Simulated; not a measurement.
# W2N: a frozen normal mode, part 2 of 2

The task, for W2N: trace the energy along mode 1.

DFT PBEsol, scalar-relativistic, plane waves, PAW.

### Step 11. Point x = 0.163 Å

input.yaml reads:

```yaml
crystal:
  lattice:
    - [2.8024643086, 0.0, 0.0]
    - [-1.4012321543, 2.4270052845, 0.0]
    - [0.0, 0.0, 17.4516839941]
  atoms:
    - { symbol: W, position: [-0.0125335969, -0.0091752297, 0.0759303586] }
    - { symbol: W, position: [-0.0125335969, -0.0091752297, 0.9240696414] }
    - { symbol: W, position: [0.3980068418, 0.7140109608, 0.2625177094] }
    - { symbol: W, position: [0.7313401751, 0.3806776274, 0.7374822906] }
    - { symbol: W, position: [0.2855055251, 0.631654281, 0.4176067748] }
    - { symbol: W, position: [0.6188388585, 0.2983209477, 0.5823932252] }
    - { symbol: "N", position: [-0.0494902712, -0.036229393, 0.5] }
    - { symbol: "N", position: [0.3014826895, 0.6433503771, 0.1506839328] }
    - { symbol: "N", position: [0.6348160228, 0.3100170438, 0.8493160672] }
basis:
  ecutwfc: 420
kpoints:
  mp_grid: { grid: [18, 18, 4] }
hamiltonian:
  xc: pbesol
scf:
  occupations: { method: gaussian, width: 0.15 }
output:
  forces: true
  stress: true
  eigenvalues: true
```

Run with:

```bash
> dft run input.yaml --threads 2 --pin off --max-ram 5120MiB --backend cpu --events-out ev --progress --plain --runs-dir out
```

The log of the run, shortened:

```text
[...]
SCF converged after 8 iterations
Free energy (F): -62671.402767 eV
[...]
E sigma→0 (E₀):  -62671.368760 eV
Entropy (-TS):   -0.068014 eV (-7.557 meV/atom)
Fermi energy:    19.648368 eV
[...]
--- Forces (eV/Å), atoms counted from 1 ---
  atom   1  W     -0.23859371    -0.24944441    -0.00632844
  atom   2  W     -0.26235003    -0.25767872    -0.02115719
  atom   3  W      1.09352516     1.01686095     0.01099267
  atom   4  W      0.94008810     1.03657194     0.00663588
  atom   5  W     -0.84610734    -0.78097798    -0.18197809
  atom   6  W     -0.71026956    -0.78918898     0.20187153
  atom   7  N     -0.08371684    -0.08719430     0.00492558
  atom   8  N      0.10120606     0.05864163     0.31835039
[...]
--- Stress (GPa, compression-positive) ---
        0.137141       0.546328      -0.174544
        0.546328       0.233159       0.017227
       -0.174543       0.017227      -3.549012
  P = ⅓ Tr σ = -1.0596 GPa (-10.596 kbar)
--- Band table (eV; the first three rows and the last of 652) ---
[...]
```

Wall time 59 s (2 threads of AMD EPYC 9R45 (Zen 5), shared host); peak memory 2.9 GiB.

### Step 12. x = 0.098 Å

input.yaml reads:

```yaml
crystal:
  lattice:
    - [2.8024643086, 0.0, 0.0]
    - [-1.4012321543, 2.4270052845, 0.0]
    - [0.0, 0.0, 17.4516839941]
  atoms:
    - { symbol: W, position: [-0.0075201581, -0.0055051378, 0.0759303586] }
    - { symbol: W, position: [-0.0075201581, -0.0055051378, 0.9240696414] }
    - { symbol: W, position: [0.3721374384, 0.6950732431, 0.2625177094] }
    - { symbol: W, position: [0.7054707717, 0.3617399098, 0.7374822906] }
    - { symbol: W, position: [0.3046366484, 0.6456592353, 0.4176067748] }
    - { symbol: W, position: [0.6379699817, 0.312325902, 0.5823932252] }
    - { symbol: "N", position: [-0.0296941627, -0.0217376358, 0.5] }
    - { symbol: "N", position: [0.314222947, 0.6526768929, 0.1506839328] }
    - { symbol: "N", position: [0.6475562804, 0.3193435596, 0.8493160672] }
basis:
  ecutwfc: 420
kpoints:
  mp_grid: { grid: [18, 18, 4] }
hamiltonian:
  xc: pbesol
scf:
  occupations: { method: gaussian, width: 0.15 }
output:
  forces: true
  stress: true
  eigenvalues: true
```

Run with:

```bash
> dft run input.yaml --threads 2 --pin off --max-ram 5120MiB --backend cpu --events-out ev --progress --plain --runs-dir out
```

The log of the run, shortened:

```text
[...]
SCF converged after 8 iterations
Free energy (F): -62671.133718 eV
[...]
E sigma→0 (E₀):  -62671.099050 eV
Entropy (-TS):   -0.069335 eV (-7.704 meV/atom)
Fermi energy:    19.659053 eV
[...]
--- Forces (eV/Å), atoms counted from 1 ---
  atom   1  W     -0.14173588    -0.15441738    -0.00159508
  atom   2  W     -0.16652921    -0.15473248    -0.00728180
  atom   3  W      0.78735483     0.74444719    -0.02484225
  atom   4  W      0.70050246     0.74669037     0.03309422
  atom   5  W     -0.59332864    -0.55739180    -0.03319859
  atom   6  W     -0.51951800    -0.55762549     0.03667872
  atom   7  N     -0.04867449    -0.04940640     0.00334272
  atom   8  N      0.00762138    -0.00818644     0.11614912
[...]
--- Stress (GPa, compression-positive) ---
        0.131138       0.219413      -0.117388
        0.219413       0.144147       0.001054
       -0.117387       0.001054      -1.049988
  P = ⅓ Tr σ = -0.2582 GPa (-2.582 kbar)
--- Band table (eV; the first three rows and the last of 652) ---
[...]
```

Wall time 58 s (2 threads of AMD EPYC 9R45 (Zen 5), shared host); peak memory 2.8 GiB.

### Step 13. x = 0.033 Å

input.yaml reads:

```yaml
crystal:
  lattice:
    - [2.8024643086, 0.0, 0.0]
    - [-1.4012321543, 2.4270052845, 0.0]
    - [0.0, 0.0, 17.4516839941]
  atoms:
    - { symbol: W, position: [-0.0025067194, -0.0018350459, 0.0759303586] }
    - { symbol: W, position: [-0.0025067194, -0.0018350459, 0.9240696414] }
    - { symbol: W, position: [0.346268035, 0.6761355255, 0.2625177094] }
    - { symbol: W, position: [0.6796013684, 0.3428021922, 0.7374822906] }
    - { symbol: W, position: [0.3237677717, 0.6596641895, 0.4176067748] }
    - { symbol: W, position: [0.657101105, 0.3263308562, 0.5823932252] }
    - { symbol: "N", position: [-0.0098980542, -0.0072458786, 0.5] }
    - { symbol: "N", position: [0.3269632046, 0.6620034088, 0.1506839328] }
    - { symbol: "N", position: [0.6602965379, 0.3286700754, 0.8493160672] }
basis:
  ecutwfc: 420
kpoints:
  mp_grid: { grid: [18, 18, 4] }
hamiltonian:
  xc: pbesol
scf:
  occupations: { method: gaussian, width: 0.15 }
output:
  forces: true
  stress: true
  eigenvalues: true
```

Run with:

```bash
> dft run input.yaml --threads 2 --pin off --max-ram 5120MiB --backend cpu --events-out ev --progress --plain --runs-dir out
```

The log of the run, shortened:

```text
Warning: RAYON_NUM_THREADS=2 ignored (pool sized by the plan → 2); use --threads N
[...]
Pseudopotentials: kind: paw
Pseudopotential: W, paw, valence charge 14, recommended cutoff 420 eV (normal), W.paw
Pseudopotential: N, paw, valence charge 5, recommended cutoff 420 eV (normal), N.paw
Functional definition: PBEsol
[...]
Crystal: 9 atoms, lattice volume = 118.699 Å³
Basis set: ecut = 420 eV, 2363 PW (Γ), exchange–correlation on 40×40×240 points (8 copies of the dense FFT grid, shifted against one another)
Bands: 60, of which v1, the nominal top of the filled ones, is band 50 counted from 1 (49 counted from 0)
Symmetry: 1 space group operations
Space group: P1 (ITA 1), of the structure as read, at distance tolerance 4.9e-5 Å
k-points: 652 of 1296 (time reversal used)
[...]
SCF converged after 8 iterations
Free energy (F): -62670.977855 eV
[...]
E sigma→0 (E₀):  -62670.943607 eV
Entropy (-TS):   -0.068497 eV (-7.611 meV/atom)
Fermi energy:    19.664420 eV
[...]
--- Forces (eV/Å), atoms counted from 1 ---
  atom   1  W     -0.05078319    -0.05324444    -0.00867660
  atom   2  W     -0.05569734    -0.05324491     0.00826596
  atom   3  W      0.27999488     0.27379237    -0.04205860
  atom   4  W      0.26756662     0.27378986     0.04261186
  atom   5  W     -0.20785547    -0.20272610     0.04879664
  atom   6  W     -0.19755719    -0.20270111    -0.04878815
  atom   7  N     -0.01612812    -0.01613313     0.00025960
  atom   8  N     -0.00811345    -0.00976012     0.00421233
[...]
--- Stress (GPa, compression-positive) ---
        0.150848       0.024672      -0.017249
        0.024672       0.150982      -0.000075
       -0.017249      -0.000075       0.244522
  P = ⅓ Tr σ = 0.1821 GPa (1.821 kbar)
--- Band table (eV; the first three rows and the last of 652) ---
[...]
```

Run time: 59 s. Hardware: 2 threads of AMD EPYC 9R45 (Zen 5), shared host; peak memory 2.9 GiB.

### Step 14. The scan collected

All points in order; energies are free energies above the reference cell:

| x (Å) | ΔE (meV/cell) | force along the mode (eV/Å) | pressure (GPa) |
| --- | --- | --- | --- |
| -0.260 | -914.0 | -4.562 | -2.7 |
| -0.130 | -300.7 | -4.184 | -0.6 |
| 0.000 | 0.0 | 0.000 | 0.2 |
| 0.033 | -20.6 | 1.259 | 0.2 |
| 0.065 | -80.8 | 2.427 | 0.0 |
| 0.098 | -176.4 | 3.422 | -0.3 |
| 0.163 | -445.5 | 4.680 | -1.1 |
| 0.195 | -601.8 | 4.894 | -1.6 |
| 0.228 | -760.7 | 4.841 | -2.1 |

Not run, since symmetry makes them alike: 0.260 repeats -0.260, -0.195 repeats 0.195, 0.130 repeats -0.130, -0.065 repeats 0.065. Energy, pressure and gap are the same there.

### Step 15. Results

This closing draws on all 2 parts.

| quantity | value |
| --- | --- |
| harmonic wavenumber of the mode | 133i cm⁻¹ |
| the same from the force at an amplitude of 0.033 Å | 133i cm⁻¹ |
| lowest sampled point | 914.0 meV/cell below the start, at x = -0.260 Å |
| step 5, run with occupations.method tetrahedron_uncorrected, width left out (against step 4) | +6.4 meV/atom; the largest force goes from 1.45 to 1.47 eV/Å |
| step 9, run with ecutwfc 300 eV (against step 8) | +121.7 meV/atom |

**Reading.** The force at the smallest amplitude gives 133i cm⁻¹ against 133i cm⁻¹ from the phonon run, so the curve is close to a parabola there. As the imaginary wavenumber says, the energy falls along the mode, by 914.0 meV/cell at x = -0.260 Å, the end of the range, so the minimum lies farther out. Cell and other modes are frozen, so the relaxed gain would be larger. The runs treat W without spin-orbit coupling. The final runs have no spin polarisation, so a magnetic state may lie lower.
